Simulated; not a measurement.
# BN: a N vacancy

Aim: put a N vacancy into a supercell of BN, relax it, and see where its spin, its levels and any extra charge sit.

Method: DFT PBE, scalar-relativistic, plane waves, PAW.

**1. The starting structure**

Symmetry: R3m, No. 160, trigonal system. The conventional cell has a = 2.502 Å, b = 2.502 Å, c = 10.119 Å, α = 90.00°, β = 90.00°, γ = 120.00°. B (site symmetry 3m) has 3 N at 1.44 Å as nearest neighbours. Around N (site symmetry 3m) lie 3 B at 1.44 Å.

Coordinates:

```
B N
1.0
    -5.00449   -2.88934    6.74587
     5.00449   -2.88934    6.74587
     0.00000    5.77868    6.74587
B N
32 32
Direct
  0.99984 0.49984 0.49984
  0.24984 0.74984 0.49984
  0.24984 0.49984 0.74984
  0.49984 0.49984 0.49984
  0.74984 0.74984 0.49984
  0.99984 0.99984 0.49984
  0.24984 0.24984 0.49984
  0.74984 0.49984 0.74984
  0.99984 0.74984 0.74984
  0.24984 0.99984 0.74984
  0.99984 0.49984 0.99984
  0.24984 0.74984 0.99984
  0.24984 0.49984 0.24984
  0.49984 0.99984 0.49984
  0.74984 0.24984 0.49984
  0.49984 0.74984 0.74984
  0.74984 0.99984 0.74984
  0.99984 0.24984 0.74984
  0.49984 0.49984 0.99984
  0.74984 0.74984 0.99984
  0.99984 0.99984 0.99984
  0.24984 0.24984 0.99984
  0.74984 0.49984 0.24984
  0.99984 0.74984 0.24984
  0.24984 0.99984 0.24984
  0.49984 0.24984 0.74984
  0.49984 0.99984 0.99984
  0.74984 0.24984 0.99984
  0.49984 0.74984 0.24984
  0.74984 0.99984 0.24984
  0.99984 0.24984 0.24984
  0.49984 0.24984 0.24984
  0.66638 0.16638 0.16638
  0.91638 0.41638 0.16638
  0.91638 0.16638 0.41638
  0.16638 0.16638 0.16638
  0.41638 0.41638 0.16638
  0.66638 0.66638 0.16638
  0.91638 0.91638 0.16638
  0.41638 0.16638 0.41638
  0.66638 0.41638 0.41638
  0.91638 0.66638 0.41638
  0.66638 0.16638 0.66638
  0.91638 0.41638 0.66638
  0.91638 0.16638 0.91638
  0.16638 0.66638 0.16638
  0.41638 0.91638 0.16638
  0.16638 0.41638 0.41638
  0.41638 0.66638 0.41638
  0.66638 0.91638 0.41638
  0.16638 0.16638 0.66638
  0.41638 0.41638 0.66638
  0.66638 0.66638 0.66638
  0.91638 0.91638 0.66638
  0.41638 0.16638 0.91638
  0.66638 0.41638 0.91638
  0.91638 0.66638 0.91638
  0.16638 0.91638 0.41638
  0.16638 0.66638 0.66638
  0.41638 0.91638 0.66638
  0.16638 0.41638 0.91638
  0.41638 0.66638 0.91638
  0.66638 0.91638 0.91638
  0.16638 0.91638 0.91638
```

The runs take a perfect supercell of 64 atoms; the defect goes to fractional position (0.666, 0.166, 0.166).

**2. The perfect supercell**

input.yaml reads:

```yaml
crystal:
  lattice:
    - [-5.004487, -2.889342, 6.745869]
    - [5.004487, -2.889342, 6.745869]
    - [0.0, 5.778684, 6.745869]
  atoms:
    - { symbol: B, position: [0.999836, 0.499836, 0.499836] }
    - { symbol: B, position: [0.249836, 0.749836, 0.499836] }
    - { symbol: B, position: [0.249836, 0.499836, 0.749836] }
    - { symbol: B, position: [0.499836, 0.499836, 0.499836] }
    - { symbol: B, position: [0.749836, 0.749836, 0.499836] }
    - { symbol: B, position: [0.999836, 0.999836, 0.499836] }
    - { symbol: B, position: [0.249836, 0.249836, 0.499836] }
    - { symbol: B, position: [0.749836, 0.499836, 0.749836] }
    - { symbol: B, position: [0.999836, 0.749836, 0.749836] }
    - { symbol: B, position: [0.249836, 0.999836, 0.749836] }
    - { symbol: B, position: [0.999836, 0.499836, 0.999836] }
    - { symbol: B, position: [0.249836, 0.749836, 0.999836] }
    - { symbol: B, position: [0.249836, 0.499836, 0.249836] }
    - { symbol: B, position: [0.499836, 0.999836, 0.499836] }
    - { symbol: B, position: [0.749836, 0.249836, 0.499836] }
    - { symbol: B, position: [0.499836, 0.749836, 0.749836] }
    - { symbol: B, position: [0.749836, 0.999836, 0.749836] }
    - { symbol: B, position: [0.999836, 0.249836, 0.749836] }
    - { symbol: B, position: [0.499836, 0.499836, 0.999836] }
    - { symbol: B, position: [0.749836, 0.749836, 0.999836] }
    - { symbol: B, position: [0.999836, 0.999836, 0.999836] }
    - { symbol: B, position: [0.249836, 0.249836, 0.999836] }
    - { symbol: B, position: [0.749836, 0.499836, 0.249836] }
    - { symbol: B, position: [0.999836, 0.749836, 0.249836] }
    - { symbol: B, position: [0.249836, 0.999836, 0.249836] }
    - { symbol: B, position: [0.499836, 0.249836, 0.749836] }
    - { symbol: B, position: [0.499836, 0.999836, 0.999836] }
    - { symbol: B, position: [0.749836, 0.249836, 0.999836] }
    - { symbol: B, position: [0.499836, 0.749836, 0.249836] }
    - { symbol: B, position: [0.749836, 0.999836, 0.249836] }
    - { symbol: B, position: [0.999836, 0.249836, 0.249836] }
    - { symbol: B, position: [0.499836, 0.249836, 0.249836] }
    - { symbol: "N", position: [0.666381, 0.166381, 0.166381] }
    - { symbol: "N", position: [0.916381, 0.416381, 0.166381] }
    - { symbol: "N", position: [0.916381, 0.166381, 0.416381] }
    - { symbol: "N", position: [0.166381, 0.166381, 0.166381] }
    - { symbol: "N", position: [0.416381, 0.416381, 0.166381] }
    - { symbol: "N", position: [0.666381, 0.666381, 0.166381] }
    - { symbol: "N", position: [0.916381, 0.916381, 0.166381] }
    - { symbol: "N", position: [0.416381, 0.166381, 0.416381] }
    - { symbol: "N", position: [0.666381, 0.416381, 0.416381] }
    - { symbol: "N", position: [0.916381, 0.666381, 0.416381] }
    - { symbol: "N", position: [0.666381, 0.166381, 0.666381] }
    - { symbol: "N", position: [0.916381, 0.416381, 0.666381] }
    - { symbol: "N", position: [0.916381, 0.166381, 0.916381] }
    - { symbol: "N", position: [0.166381, 0.666381, 0.166381] }
    - { symbol: "N", position: [0.416381, 0.916381, 0.166381] }
    - { symbol: "N", position: [0.166381, 0.416381, 0.416381] }
    - { symbol: "N", position: [0.416381, 0.666381, 0.416381] }
    - { symbol: "N", position: [0.666381, 0.916381, 0.416381] }
    - { symbol: "N", position: [0.166381, 0.166381, 0.666381] }
    - { symbol: "N", position: [0.416381, 0.416381, 0.666381] }
    - { symbol: "N", position: [0.666381, 0.666381, 0.666381] }
    - { symbol: "N", position: [0.916381, 0.916381, 0.666381] }
    - { symbol: "N", position: [0.416381, 0.166381, 0.916381] }
    - { symbol: "N", position: [0.666381, 0.416381, 0.916381] }
    - { symbol: "N", position: [0.916381, 0.666381, 0.916381] }
    - { symbol: "N", position: [0.166381, 0.916381, 0.416381] }
    - { symbol: "N", position: [0.166381, 0.666381, 0.666381] }
    - { symbol: "N", position: [0.416381, 0.916381, 0.666381] }
    - { symbol: "N", position: [0.166381, 0.416381, 0.916381] }
    - { symbol: "N", position: [0.416381, 0.666381, 0.916381] }
    - { symbol: "N", position: [0.666381, 0.916381, 0.916381] }
    - { symbol: "N", position: [0.166381, 0.916381, 0.916381] }
basis:
  ecutwfc: 420
  fft_grid_basis: typed
kpoints:
  mp_grid: { grid: [3, 3, 3] }
hamiltonian:
  xc: pbe
  pseudopotentials: { kind: paw }
scf:
  occupations: { method: gaussian, width: 0.05 }
output:
  forces: true
  stress: false
  eigenvalues: true
  bader: false
  write_density: true
  volumetric_format: npy
```

The run is started by

```bash
dft run input.yaml --threads 4 --pin off --max-ram 10240MiB --backend cpu --events-out ev --progress --plain --runs-dir out
```

The log of the run, shortened:

```text
Warning: RAYON_NUM_THREADS=4 ignored (pool sized by the plan → 4); use --threads N
[...]
Pseudopotentials: kind: paw
Pseudopotential: B, paw, valence charge 3, recommended cutoff 420 eV (normal), B.paw
Pseudopotential: N, paw, valence charge 5, recommended cutoff 420 eV (normal), N.paw
Functional definition: PBE
[...]
Crystal: 64 atoms, lattice volume = 585.258 Å³
Basis set: ecut = 420 eV, 11429 PW (Γ), exchange–correlation on 120×120×120 points (8 copies of the dense FFT grid, shifted against one another)
Bands: 192, of which v1, the nominal top of the filled ones, is band 128 counted from 1 (127 counted from 0)
Symmetry: 192 space group operations
Space group: R3m (ITA 160), of the structure as read, at distance tolerance 8.4e-5 Å
[...]
SCF iter   6: F=-17357.064920 eV  HF=-17357.064920 eV  |F-HF|=4.39e-8  |Δ(HF+E_count)|=   6.10e-7  Δρ=2.23e-6  dr2=1.38e-8  ethr=3.91e-11  ⟨swp⟩=8.2  Hψ=3481  notcnv=0
[...]
SCF converged after 6 iterations
Free energy (F): -17357.064920 eV
[...]
E sigma→0 (E₀):  -17357.064920 eV
Fermi energy:    6.715662 eV
[...]
--- Forces (eV/Å), atoms counted from 1 ---
  atom   1  B     -0.00000000    -0.00000000    -0.00300745
  atom   2  B     -0.00000000    -0.00000000    -0.00300745
  atom   3  B     -0.00000000    -0.00000000    -0.00300745
  atom   4  B     -0.00000000    -0.00000000    -0.00300745
  atom   5  B     -0.00000000    -0.00000000    -0.00300745
  atom   6  B     -0.00000000    -0.00000000    -0.00300745
  atom   7  B     -0.00000000    -0.00000000    -0.00300745
  atom   8  B     -0.00000000    -0.00000000    -0.00300745
[...]
--- Band table (eV; the first three rows and the last of 6) ---
[...]
```

It took 6.2 s on 4 threads of Intel Xeon 6975P-C (Granite Rapids), shared host; peak memory 2.3 GiB.

**3. Relaxing the defect cell**


input.yaml: that of step 2 with these lines changed.

```diff
@@ -19,3 +19,3 @@
     - { symbol: B, position: [0.249836, 0.499836, 0.249836] }
-    - { symbol: B, position: [0.499836, 0.999836, 0.499836] }
+    - { symbol: B, position: [0.4991287919, 0.9992318497, 0.4995275292] }
     - { symbol: B, position: [0.749836, 0.249836, 0.499836] }
@@ -24,5 +24,5 @@
     - { symbol: B, position: [0.999836, 0.249836, 0.749836] }
-    - { symbol: B, position: [0.499836, 0.499836, 0.999836] }
+    - { symbol: B, position: [0.5036122995, 0.5005169564, 0.9975576808] }
     - { symbol: B, position: [0.749836, 0.749836, 0.999836] }
-    - { symbol: B, position: [0.999836, 0.999836, 0.999836] }
+    - { symbol: B, position: [1.0028703261, 1.001144032, 0.9983384608] }
     - { symbol: B, position: [0.249836, 0.249836, 0.999836] }
@@ -33,8 +33,7 @@
     - { symbol: B, position: [0.499836, 0.999836, 0.999836] }
-    - { symbol: B, position: [0.749836, 0.249836, 0.999836] }
+    - { symbol: B, position: [0.7436867963, 0.252829277, 0.9990669023], spin: 0.5 }
     - { symbol: B, position: [0.499836, 0.749836, 0.249836] }
-    - { symbol: B, position: [0.749836, 0.999836, 0.249836] }
+    - { symbol: B, position: [0.7525090081, 1.0030248019, 0.2490559386], spin: 0.5 }
     - { symbol: B, position: [0.999836, 0.249836, 0.249836] }
-    - { symbol: B, position: [0.499836, 0.249836, 0.249836] }
-    - { symbol: "N", position: [0.666381, 0.166381, 0.166381] }
+    - { symbol: B, position: [0.497177977, 0.2510911432, 0.253948146], spin: 0.5 }
     - { symbol: "N", position: [0.916381, 0.416381, 0.166381] }
@@ -42,6 +41,6 @@
     - { symbol: "N", position: [0.166381, 0.166381, 0.166381] }
-    - { symbol: "N", position: [0.416381, 0.416381, 0.166381] }
+    - { symbol: "N", position: [0.4190722657, 0.4163276686, 0.165668451], spin: 0.5 }
     - { symbol: "N", position: [0.666381, 0.666381, 0.166381] }
-    - { symbol: "N", position: [0.916381, 0.916381, 0.166381] }
-    - { symbol: "N", position: [0.416381, 0.166381, 0.416381] }
+    - { symbol: "N", position: [0.9123883381, 0.9148748564, 0.1681509005], spin: 0.5 }
+    - { symbol: "N", position: [0.4152639672, 0.1705856748, 0.4068833001], spin: 0.5 }
     - { symbol: "N", position: [0.666381, 0.416381, 0.416381] }
@@ -50,3 +49,3 @@
     - { symbol: "N", position: [0.916381, 0.416381, 0.666381] }
-    - { symbol: "N", position: [0.916381, 0.166381, 0.916381] }
+    - { symbol: "N", position: [0.9202611177, 0.166447226, 0.9126130213], spin: 0.5 }
     - { symbol: "N", position: [0.166381, 0.666381, 0.166381] }
@@ -55,3 +54,3 @@
     - { symbol: "N", position: [0.416381, 0.666381, 0.416381] }
-    - { symbol: "N", position: [0.666381, 0.916381, 0.416381] }
+    - { symbol: "N", position: [0.665973926, 0.9193210434, 0.4142555509], spin: 0.5 }
     - { symbol: "N", position: [0.166381, 0.166381, 0.666381] }
@@ -61,3 +60,3 @@
     - { symbol: "N", position: [0.416381, 0.166381, 0.916381] }
-    - { symbol: "N", position: [0.666381, 0.416381, 0.916381] }
+    - { symbol: "N", position: [0.669746618, 0.4157946001, 0.9161745379], spin: 0.5 }
     - { symbol: "N", position: [0.916381, 0.666381, 0.916381] }
@@ -70,2 +69,4 @@
     - { symbol: "N", position: [0.166381, 0.916381, 0.916381] }
+magnetization:
+  spin_polarized: true
 basis:
@@ -83,5 +84,10 @@
   stress: false
-  eigenvalues: true
+  eigenvalues: false
   bader: false
-  write_density: true
+  write_density: false
   volumetric_format: npy
+  populations: true
+relax:
+  adjacent_minimum: "off"
+  max_steps: 30
+  f_tol: 0.05
```

The run is started by

```bash
dft run input.yaml --threads 4 --pin off --max-ram 10240MiB --backend cpu --events-out ev --progress --plain --runs-dir out
```

The log of the run:

```text
settings of this run that can trade accuracy for cost: output.eigenvalues: false. Do not mix this run's numbers with those of runs without the same settings; the input reference describes each key
Warning: RAYON_NUM_THREADS=4 ignored (pool sized by the plan → 4); use --threads N
Engine: dft, x86_64-unknown-linux-gnu
[... 4 set-up lines as earlier in the session ...]
  parameter kappa = 0.804
  parameter beta = 0.06672455060314922
  exchange = pbe_x(kappa = kappa, mu = beta*pi^2/3)
  correlation = pbe_c(beta = beta)
Crystal: 63 atoms, lattice volume = 585.258 Å³
Basis set: ecut = 420 eV, 11429 PW (Γ), exchange–correlation on 120×120×120 points (8 copies of the dense FFT grid, shifted against one another)
Bands: 191, of which v1, the nominal top of the filled ones, is band 126 counted from 1 (125 counted from 0)
Symmetry: 1 space group operations
Space group: P1 (ITA 1), of the structure as read, at distance tolerance 8.4e-5 Å
Magnetic group: BNS 1.1 (UNI 1), of the structure as read, at distance tolerance 8.4e-5 Å
k-points: 14 of 27 (time reversal used)
Non-local potential: B, projectors of the file, l = 0: 2, l = 1: 2, l = 2: 1
Non-local potential: N, projectors of the file, l = 0: 2, l = 1: 2, l = 2: 1
PAW form: soft (Blöchl's): semilocal exchange-correlation on the pseudo side does not see the compensation charge
PAW one-centre angular grid: B, 110 points (default); XC on 64 Gauss nodes
PAW one-centre angular grid: N, 110 points (default); XC on 64 Gauss nodes
Starting moments: Σ|m| = 4.5 μB on 9 of 63 sites
Initial wavefunctions: pseudopotential atomic-orbital guess
Functional: x = pbe(κ = 0.804, μ = 0.2195149727645171), c = pbe(β = 0.06672455060314922)
SCF iter   1: F=—  HF=-17005.476487 eV  |F-HF|=—  |Δ(HF+E_count)|=         —  Δρ=7.62e-2 (↑6.81e-2 ↓7.62e-2)  dr2=1.18e2  dr2_m=8.75e-1  M=1.000 μB ∫|m|=1.200 μB  β_m=0.30  ethr=3.10e-3  ⟨swp⟩=6.6  Hψ=24133  notcnv=0  defer=376
preconditioner: auto → Resta (q_TF=auto, 2.369 Å⁻¹)  ε∞=3.1  [insulator: Δε(μ)=0.304 eV  Ē_g=16.764 eV  σ=0.050 eV  W_gap=1.00  n_scr=142 (ndim 8)  ℏωp=24.3 eV  f_vac=0.000  D(μ)=0.00/eV (n_scr^D=0)  ε∞_Penn≈3.1]
spin=Collinear: Resta preconditioning applied to the charge; magnetization (m = ρ↑ − ρ↓) channel mixes plain (no charge-response kernel on spin).
SCF iter   2: F=—  HF=-16978.189328 eV  |F-HF|=—  |Δ(HF+E_count)|=    2.73e1  Δρ=4.39e-2 (↑3.92e-2 ↓4.39e-2)  dr2=3.81e1  dr2_m=4.59e-1  M=1.000 μB ∫|m|=1.147 μB  β_m=0.30  ethr=3.10e-3  ⟨swp⟩=2.8  Hψ=9899  notcnv=0  defer=1633
SCF iter   3: F=—  HF=-16966.436894 eV  |F-HF|=—  |Δ(HF+E_count)|=    1.18e1  Δρ=2.05e-2 (↑2.05e-2 ↓2.01e-2)  dr2=5.96e0  dr2_m=2.49e-1  M=1.000 μB ∫|m|=1.116 μB  β_m=0.30  ethr=3.10e-3  ⟨swp⟩=3.0  Hψ=9978  notcnv=0  defer=1632
SCF iter   4: F=—  HF=-16964.592791 eV  |F-HF|=—  |Δ(HF+E_count)|=    1.84e0  Δρ=5.83e-3 (↑5.64e-3 ↓5.83e-3)  dr2=1.62e-1  dr2_m=1.33e-1  M=1.000 μB ∫|m|=1.094 μB  β_m=0.30  ethr=2.37e-3  ⟨swp⟩=2.8  Hψ=8666  notcnv=0  defer=1632
SCF iter   5: F=—  HF=-16964.674229 eV  |F-HF|=—  |Δ(HF+E_count)|=   8.14e-2  Δρ=4.39e-3 (↑4.39e-3 ↓4.32e-3)  dr2=8.34e-2  dr2_m=7.33e-2  M=1.000 μB ∫|m|=1.081 μB  β_m=0.30  ethr=6.47e-5  ⟨swp⟩=1.9  Hψ=5141  notcnv=0  defer=1632
SCF iter   6: F=—  HF=-16964.763672 eV  |F-HF|=—  |Δ(HF+E_count)|=   8.94e-2  Δρ=2.85e-3 (↑2.85e-3 ↓2.71e-3)  dr2=2.63e-3  dr2_m=4.04e-2  M=1.000 μB ∫|m|=1.079 μB  β_m=0.30  ethr=3.32e-5  ⟨swp⟩=2.1  Hψ=6946  notcnv=0  defer=1632
SCF iter   7: F=—  HF=-16964.780749 eV  |F-HF|=—  |Δ(HF+E_count)|=   1.71e-2  Δρ=2.08e-3 (↑2.08e-3 ↓2.08e-3)  dr2=1.01e-3  dr2_m=2.27e-2  M=1.000 μB ∫|m|=1.081 μB  β_m=0.30  ethr=1.05e-6  ⟨swp⟩=2.0  Hψ=7674  notcnv=0  defer=1632
Mixer restart at iter 7: flushing history
[... 146 lines left out ...]
    - { symbol: N, position: [0.6680310339944561, 0.41840334644907484, 0.41540313679372143] }
    - { symbol: N, position: [0.9163247754302626, 0.6682955715165337, 0.4183018908745266] }
    - { symbol: N, position: [0.6665476815797964, 0.16682068985786275, 0.6637744115567386] }
    - { symbol: N, position: [0.9138501685328072, 0.41386355560917815, 0.6662095620952863] }
    - { symbol: N, position: [0.9079975444508344, 0.16162792819062766, 0.9182301230203311] }
    - { symbol: N, position: [0.1682165228788715, 0.668222556054622, 0.17098420123838978] }
    - { symbol: N, position: [0.4180642799676161, 0.9183289020276155, 0.16527340458278394] }
    - { symbol: N, position: [0.16824280696712895, 0.416169246274879, 0.41813306969196934] }
    - { symbol: N, position: [0.41766005214494695, 0.6679684203677381, 0.4149035336131565] }
    - { symbol: N, position: [0.6630982118722848, 0.9196963837762029, 0.41333195647950405] }
    - { symbol: N, position: [0.1644092144827974, 0.16435928493799287, 0.6662041153902476] }
    - { symbol: N, position: [0.416755569274843, 0.4170744552319854, 0.6639932634953131] }
    - { symbol: N, position: [0.6644996897092341, 0.6646249963157089, 0.666442804649645] }
    - { symbol: N, position: [0.9168425609361099, 0.9170751860566725, 0.6640424433996808] }
    - { symbol: N, position: [0.41655172514930155, 0.16708927537170876, 0.9138391423666989] }
    - { symbol: N, position: [0.6617546336765958, 0.40846966683559166, 0.9182748195526493] }
    - { symbol: N, position: [0.9169092804643728, 0.6671184710917448, 0.914158952717737] }
    - { symbol: N, position: [0.16772016929957262, 0.9179538670885203, 0.41492767717844886] }
    - { symbol: N, position: [0.1669120247055793, 0.6671874753633499, 0.6641707597334728] }
    - { symbol: N, position: [0.41349199635497513, 0.9135705936488459, 0.6671774443868428] }
    - { symbol: N, position: [0.16683900313234928, 0.4171733238002171, 0.9141442849966104] }
    - { symbol: N, position: [0.41629497953703853, 0.6655229193041273, 0.9192782239433073] }
    - { symbol: N, position: [0.6668332674988103, 0.9168557070679592, 0.9138662586713188] }
    - { symbol: N, position: [0.1652475413797605, 0.916317516507997, 0.9192073945298058] }
--- Löwdin populations: 63 sites ---
  site symbol       q [e]    m [muB]
     0      B      2.5984     0.0057
     1      B      2.6083     0.0013
     2      B      2.6072     0.0013
     3      B      2.6076     0.0008
     4      B      2.6004     0.0076
     5      B      2.6077     0.0008
     6      B      2.6004     0.0075
     7      B      2.5991     0.0091
     8      B      2.6073     0.0013
     9      B      2.6067     0.0126
    10      B      2.6057     0.0006
    11      B      2.6080     0.0124
    12      B      2.5987     0.0058
    13      B      2.6114     0.0387
    14      B      2.6065     0.0008
    15      B      2.6066     0.0126
    16      B      2.6065     0.0003
    17      B      2.5990     0.0090
    18      B      2.6137     0.0408
    19      B      2.6072     0.0015
    20      B      2.6138     0.0408
    21      B      2.6072     0.0015
    22      B      2.6055     0.0000
    23      B      2.5986     0.0058
    24      B      2.6058     0.0006
    25      B      2.6065     0.0003
    26      B      2.6106     0.0081
    27      B      2.7563     0.3083
    28      B      2.6059     0.0007
    29      B      2.7712     0.2247
    30      B      2.6055     0.0000
    31      B      2.7731     0.2209
    32      N      5.3365     0.0012
    33      N      5.3345     0.0050
    34      N      5.3363     0.0016
    35      N      5.3211    -0.0045
    36      N      5.3363     0.0016
    37      N      5.3213    -0.0049
    38      N      5.3198    -0.0005
    39      N      5.3346     0.0048
    40      N      5.3306     0.0031
    41      N      5.3363     0.0005
    42      N      5.3314     0.0026
    43      N      5.3220    -0.0057
    44      N      5.3371    -0.0028
    45      N      5.3351     0.0023
    46      N      5.3306     0.0032
    47      N      5.3360     0.0003
    48      N      5.3198    -0.0007
    49      N      5.3359    -0.0026
    50      N      5.3364     0.0002
    51      N      5.3359    -0.0025
    52      N      5.3364     0.0002
    53      N      5.3345     0.0047
    54      N      5.3219    -0.0055
    55      N      5.3372     0.0003
    56      N      5.3360     0.0003
    57      N      5.3364     0.0005
    58      N      5.3345    -0.0006
    59      N      5.3372     0.0003
    60      N      5.3357    -0.0007
    61      N      5.3346     0.0046
    62      N      5.3358    -0.0007
  spilling = 0.007274 (of n_electrons = 251.000000)
settings of this run that can trade accuracy for cost: output.eigenvalues: false. Do not mix this run's numbers with those of runs without the same settings; the input reference describes each key
```

It took 5.5 min on 4 threads of Intel Xeon 6975P-C (Granite Rapids), shared host; peak memory 3.8 GiB.

| step | energy from step 1 (eV) | largest force component (eV/Å) |
| --- | --- | --- |
| 1 | 0.000 | 3.671 |
| 2 | -0.528 | 1.871 |
| 3 | -0.468 | 0.641 |
| 4 | -0.701 | 0.331 |
| 5 | -0.716 | 0.142 |
| 6 | -0.720 | 0.116 |
| 7 | -0.723 | 0.089 |
| 8 | -0.725 | 0.025 |
| 9 | -0.725 | 0.025 |

(Continued in part 2 of 3.)
